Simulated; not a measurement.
# C₃H₅FGe: single points with varied inputs, part 2 of 2

Gaussian basis; the settings change from run to run. Earlier steps stand in the parts before.

## 6. B3LYP/pcseg-2

Input file in.yaml:

```yaml
crystal:
  periodic: [false, false, false]
  atoms:
    - {symbol: C, position_ang: [-2.603621, 0.314043, -0.544707]}
    - {symbol: C, position_ang: [-1.400798, 0.265612, -0.599369]}
    - {symbol: Ge, position_ang: [0.491855, 0.136094, -0.655004]}
    - {symbol: C, position_ang: [1.211567, -0.472197, 1.030344]}
    - {symbol: F, position_ang: [1.076671, 1.758920, -0.901888]}
    - {symbol: H, position_ang: [-3.667514, 0.367682, -0.499867]}
    - {symbol: H, position_ang: [0.933218, -0.660167, -1.888885]}
    - {symbol: H, position_ang: [0.857942, -1.481671, 1.245462]}
    - {symbol: H, position_ang: [2.301015, -0.475484, 0.990471]}
    - {symbol: H, position_ang: [0.882764, 0.196068, 1.826343]}
basis:
  gaussian: {orbitals: pcseg-2}
hamiltonian: {xc: {name: B3LYP}}
output: {forces: true}
```

The run is started by

```
$ dft run in.yaml --threads 4 --pin off --events-out ev --progress --plain --max-ram 10444MiB
```

What it wrote, shortened:

```text
Functional definition: B3LYP
  name "B3LYP"
  cite "Stephens, Devlin, Chabalowski & Frisch, J. Phys. Chem. 98, 11623 (1994) doi:10.1021/j100096a001"
  cite "Becke, Phys. Rev. A 38, 3098 (1988) doi:10.1103/PhysRevA.38.3098"
  cite "Lee, Yang & Parr, Phys. Rev. B 37, 785 (1988) doi:10.1103/PhysRevB.37.785"
  cite "Vosko, Wilk & Nusair, Can. J. Phys. 58, 1200 (1980) doi:10.1139/p80-159"
[...]
1275 factors; their error is unknown
[...]
mean field -62432.16829520 eV, -2294.3398668049 hartree, gradient 7.2e-5 eV, S^2 0.000000; 0 other end points of the search recorded, 0 dependent functions left out
[...]
reference -62432.16859911 eV, -2294.3398779734 hartree; 32, 32 occupied and 201, 201 virtual orbitals, 1275 factors
Total energy: -62432.16859911 eV, -2294.3398779734 hartree
Atom 0 at    -2.603621     0.314043    -0.544707 Å, force    -0.054501     0.008162     0.001537 eV/Å
Atom 1 at    -1.400798     0.265612    -0.599369 Å, force    -0.272040     0.017223    -0.007808 eV/Å
Atom 2 at     0.491855     0.136094    -0.655004 Å, force    -0.034248    -0.251920    -0.156758 eV/Å
Atom 3 at     1.211567    -0.472197     1.030344 Å, force     0.125828    -0.082809     0.250603 eV/Å
Atom 4 at     1.076671     1.758920    -0.901888 Å, force     0.119036     0.303915    -0.056022 eV/Å
Atom 5 at    -3.667514     0.367682    -0.499867 Å, force     0.115816    -0.008178    -0.005808 eV/Å
Atom 6 at     0.933218    -0.660167    -1.888885 Å, force     0.004982     0.010779    -0.002587 eV/Å
Atom 7 at     0.857942    -1.481671     1.245462 Å, force     0.026985     0.056105    -0.005277 eV/Å
Atom 8 at     2.301015    -0.475484     0.990471 Å, force    -0.060239    -0.006569     0.017078 eV/Å
Atom 9 at     0.882764     0.196068     1.826343 Å, force     0.028381    -0.046705    -0.034958 eV/Å
Dipole moment:    -0.138244    -0.474476     0.221485 e Å
```

It took 4 s on 4 threads of Arm Neoverse V1, shared host; peak memory 0.62 GiB.

Largest force 0.331 eV/Å, dipole 2.60 D.

## 7. BHLYP/def2-TZVPP

This run has D4 dispersion, high accuracy.

in.yaml, as its differences from that of step 6:

```diff
@@ -14,4 +14,4 @@
 basis:
-  gaussian: {orbitals: pcseg-2}
-hamiltonian: {xc: {name: B3LYP}}
-output: {forces: true}
+  gaussian: {orbitals: def2-TZVPP}
+hamiltonian: {xc: {name: BHLYP}, dispersion: d4}
+accuracy: high
```

Same command.

What it wrote:

```text
Functional definition: BHLYP
  name "BHLYP"
  cite "Becke, J. Chem. Phys. 98, 1372 (1993) doi:10.1063/1.464304"
  cite "Becke, Phys. Rev. A 38, 3098 (1988) doi:10.1103/PhysRevA.38.3098"
  cite "Lee, Yang & Parr, Phys. Rev. B 37, 785 (1988) doi:10.1103/PhysRevB.37.785"
  parameter a = 0.5
  exchange = (1 - a)*b88_x + a*exact_x
  correlation = lyp_c
4038 factors; integrals over basis functions are off by at most 6.4e-8 eV
mean field evaluation 1: about -62418.5919 eV, gradient 6.1e1 eV
mean field evaluation 2: about -62419.7260 eV, gradient 6.0e1 eV
mean field evaluation 4: about -62425.9138 eV, gradient 2.4e0 eV
mean field evaluation 8: about -62426.0525 eV, gradient 2.5e-1 eV
mean field evaluation 16: about -62426.0527 eV, gradient 8.9e-5 eV
mean field -62426.05265210 eV, -2294.1151210665 hartree, gradient 6.2e-8 eV, S^2 0.000000; 0 other end points of the search recorded, 0 dependent functions left out
reference -62426.05268327 eV, -2294.1151222120 hartree; 32, 32 occupied and 210, 210 virtual orbitals, 4038 factors
Total energy: -62426.29385675 eV, -2294.1239851740 hartree
```

Wall time 14 s (4 threads of Arm Neoverse V1, shared host); peak memory 1.6 GiB.

## 8. r2SCAN/STO-3G

This run has charge +1, multiplicity 2, D4 dispersion.

in.yaml, as its differences from that of step 7:

```diff
@@ -14,4 +14,6 @@
 basis:
-  gaussian: {orbitals: def2-TZVPP}
-hamiltonian: {xc: {name: BHLYP}, dispersion: d4}
-accuracy: high
+  gaussian: {orbitals: STO-3G}
+total_charge: 1
+magnetization: {spin_polarized: true, initial_magnetization: 1}
+hamiltonian: {xc: {name: r2SCAN}, dispersion: d4}
+output: {forces: true}
```

The command is unchanged.

What it wrote, shortened:

```text
Functional definition: r2SCAN
  name "r2SCAN"
  cite "Furness, Kaplan, Ning, Perdew & Sun, J. Phys. Chem. Lett. 11, 8208 (2020) doi:10.1021/acs.jpclett.0c02405"
  cite "Furness, Kaplan, Ning, Perdew & Sun, J. Phys. Chem. Lett. 11, 9248 (2020) doi:10.1021/acs.jpclett.0c03077"
  parent r2scan
[...]
527 factors; integrals over basis functions are off by at most 2.9e-5 eV
[...]
mean field -61689.01259403 eV, -2267.0293985162 hartree, gradient 2.2e-5 eV, S^2 0.752633; 7 other end points of the search recorded, 0 dependent functions left out
[...]
reference -61689.01260073 eV, -2267.0293987622 hartree; 32, 31 occupied and 11, 12 virtual orbitals, 527 factors
Total energy: -61689.05354238 eV, -2267.0309033402 hartree
Atom 0 at    -2.603621     0.314043    -0.544707 Å, force    -2.168491     0.112705     0.115327 eV/Å
Atom 1 at    -1.400798     0.265612    -0.599369 Å, force     5.958613    -0.303709    -0.200266 eV/Å
Atom 2 at     0.491855     0.136094    -0.655004 Å, force    -1.876420    -0.516265    -0.508999 eV/Å
Atom 3 at     1.211567    -0.472197     1.030344 Å, force    -0.270723     0.257201    -0.983382 eV/Å
Atom 4 at     1.076671     1.758920    -0.901888 Å, force    -0.085984    -0.248702     0.071271 eV/Å
Atom 5 at    -3.667514     0.367682    -0.499867 Å, force    -1.309509     0.048227     0.038121 eV/Å
Atom 6 at     0.933218    -0.660167    -1.888885 Å, force    -0.297743     0.683100     1.379130 eV/Å
Atom 7 at     0.857942    -1.481671     1.245462 Å, force    -0.149156    -0.327060    -0.054182 eV/Å
Atom 8 at     2.301015    -0.475484     0.990471 Å, force     0.375382    -0.011220    -0.086773 eV/Å
Atom 9 at     0.882764     0.196068     1.826343 Å, force    -0.175969     0.305722     0.229753 eV/Å
Dipole moment:    -0.251352    -0.172728     0.058968 e Å
```

It took 4.8 s on 4 threads of Arm Neoverse V1, shared host.

Largest force 5.970 eV/Å, ⟨S²⟩ 0.753.

## 9. PBE0-DH/def2-SVPD

This run has charge -1, multiplicity 2.

in.yaml, as its differences from that of step 8:

```diff
@@ -14,6 +14,5 @@
 basis:
-  gaussian: {orbitals: STO-3G}
-total_charge: 1
+  gaussian: {orbitals: def2-SVPD}
+total_charge: -1
 magnetization: {spin_polarized: true, initial_magnetization: 1}
-hamiltonian: {xc: {name: r2SCAN}, dispersion: d4}
-output: {forces: true}
+hamiltonian: {xc: {name: PBE0-DH}}
```

Same command.

What it wrote, shortened:

```text
Functional definition: PBE0-DH
  name "PBE0-DH"
  cite "Brémond & Adamo, J. Chem. Phys. 135, 024106 (2011) doi:10.1063/1.3604569"
  cite "Perdew, Burke & Ernzerhof, Phys. Rev. Lett. 77, 3865 (1996) doi:10.1103/PhysRevLett.77.3865"
[...]
1595 factors; integrals over basis functions are off by at most 1.2e-3 eV
[...]
mean field -62393.91493746 eV, -2292.9340818372 hartree, gradient 9.0e-6 eV, S^2 0.759933; 8 other end points of the search recorded, 0 dependent functions left out
13 core orbitals not correlated: weight in the atoms' cores, before any rotation towards them, 1.000 or more for the frozen orbitals, at most 0.000 for the correlated occupied ones
reference -62393.91496703 eV, -2292.9340829237 hartree; 20, 19 occupied and 128, 129 virtual orbitals, 1595 factors
second order -29.20681818 eV of doubles, -0.00000000 eV of singles
Total energy: -62397.56581930 eV, -2293.0682492700 hartree
```

Wall time 21 s (4 threads of Arm Neoverse V1, shared host); peak memory 0.67 GiB.

⟨S²⟩ 0.760.

## 10. BLYP/aug-pcseg-2

This run has atoms shaken by 0.03 Å, a grid of angular degree 11, relativity set to none, high accuracy.

Input file in.yaml:

```yaml
crystal:
  periodic: [false, false, false]
  atoms:
    - {symbol: C, position_ang: [-2.585006, 0.275771, -0.539241]}
    - {symbol: C, position_ang: [-1.385588, 0.274856, -0.580739]}
    - {symbol: Ge, position_ang: [0.489090, 0.142949, -0.651565]}
    - {symbol: C, position_ang: [1.207820, -0.469630, 1.044798]}
    - {symbol: F, position_ang: [1.093266, 1.774191, -0.900071]}
    - {symbol: H, position_ang: [-3.697161, 0.366070, -0.504149]}
    - {symbol: H, position_ang: [0.948517, -0.644078, -1.944813]}
    - {symbol: H, position_ang: [0.861783, -1.517070, 1.252708]}
    - {symbol: H, position_ang: [2.264131, -0.510910, 1.002262]}
    - {symbol: H, position_ang: [0.942023, 0.232097, 1.836858]}
basis:
  gaussian: {orbitals: aug-pcseg-2, final_grid: {core_spheres: 5, valence_spheres: 4, degree: 11}}
hamiltonian: {xc: {name: BLYP}, pseudopotentials: {relativity: none}}
accuracy: high
output: {forces: true}
```

Same command.

What it wrote, shortened:

```text
Functional definition: BLYP
  name "BLYP"
  cite "Becke, Phys. Rev. A 38, 3098 (1988) doi:10.1103/PhysRevA.38.3098"
  cite "Lee, Yang & Parr, Phys. Rev. B 37, 785 (1988) doi:10.1103/PhysRevB.37.785"
[...]
5194 factors; integrals over basis functions are off by at most 4.6e-9 eV
[...]
mean field -62430.80181737 eV, -2294.2896496708 hartree, gradient 1.5e-8 eV, S^2 0.000000; 0 other end points of the search recorded, 0 dependent functions left out
[...]
reference -62430.80188176 eV, -2294.2896520373 hartree; 32, 32 occupied and 326, 326 virtual orbitals, 5194 factors
Total energy: -62430.80188176 eV, -2294.2896520373 hartree
Atom 0 at    -2.585006     0.275771    -0.539241 Å, force    -3.153516     0.295003     0.120570 eV/Å
Atom 1 at    -1.385588     0.274856    -0.580739 Å, force     0.789606    -0.050840    -0.096069 eV/Å
Atom 2 at     0.489090     0.142949    -0.651565 Å, force     0.584918    -0.744351    -0.615133 eV/Å
Atom 3 at     1.207820    -0.469630     1.044798 Å, force    -0.964812    -0.913418     0.278741 eV/Å
Atom 4 at     1.093266     1.774191    -0.900071 Å, force     0.213939     0.691342    -0.078141 eV/Å
Atom 5 at    -3.697161     0.366070    -0.504149 Å, force     1.576161    -0.230509    -0.036802 eV/Å
Atom 6 at     0.948517    -0.644078    -1.944813 Å, force    -0.171509     0.220772     0.486270 eV/Å
Atom 7 at     0.861783    -1.517070     1.252708 Å, force    -0.004502     0.884098     0.041064 eV/Å
Atom 8 at     2.264131    -0.510910     1.002262 Å, force     1.399957    -0.073114    -0.158512 eV/Å
Atom 9 at     0.942023     0.232097     1.836858 Å, force    -0.270243    -0.078983     0.058011 eV/Å
Dipole moment:    -0.164997    -0.452023     0.224360 e Å
```

Wall time 34 s (4 threads of Arm Neoverse V1, shared host); peak memory 3.9 GiB.

Largest force 3.170 eV/Å, dipole 2.55 D.

## 11. The runs in one table

| level | charge | multiplicity | geometry | functions | energy (eV) | time |
| --- | --- | --- | --- | --- | --- | --- |
| B2PLYP/aug-pcseg-2 | 0 | 1 | shaken | 358 | -62415.191 | 11 s |
| B97M-V/def2-TZVPD | 1 | 2 | shaken, point charge | 250 | -62399.013 | 33 s |
| r2SCAN0/def2-mTZVPP | 0 | 1 | relaxed | 142 | -62424.390 | 2.6 s |
| B3LYP/STO-3G | 1 | 2 | relaxed, point charge | 43 | -61683.931 | 1.9 s |
| B3LYP/pcseg-2 | 0 | 1 | relaxed | 233 | -62432.169 | 4 s |
| BHLYP/def2-TZVPP | 0 | 1 | relaxed | 242 | -62426.294 | 14 s |
| r2SCAN/STO-3G | 1 | 2 | relaxed | 43 | -61689.054 | 4.8 s |
| PBE0-DH/def2-SVPD | -1 | 2 | relaxed | 161 | -62397.566 | 21 s |
| BLYP/aug-pcseg-2 | 0 | 1 | shaken | 358 | -62430.802 | 34 s |

## 12. Outcome

What follows sums up all 2 parts.

```
                                         quantity                   value
                                             runs                       9
                                         quickest     B3LYP/STO-3G, 1.9 s
                                          slowest  BLYP/aug-pcseg-2, 34 s
spread of total energies, same state and geometry                  7.8 eV
```

**Reading.** BLYP/aug-pcseg-2 took 18 times as long as B3LYP/STO-3G. The jobs differ in tasks and options as well as level. Total energies at one charge and spin differ by 8 eV between levels, so only differences within one level mean anything. At the PBE0-D4/def2-TZVP geometry and in the same state, runs without warnings or point charges leave forces up to 0.33 eV/Å (B3LYP/pcseg-2), against 3.2 eV/Å where the atoms were moved.
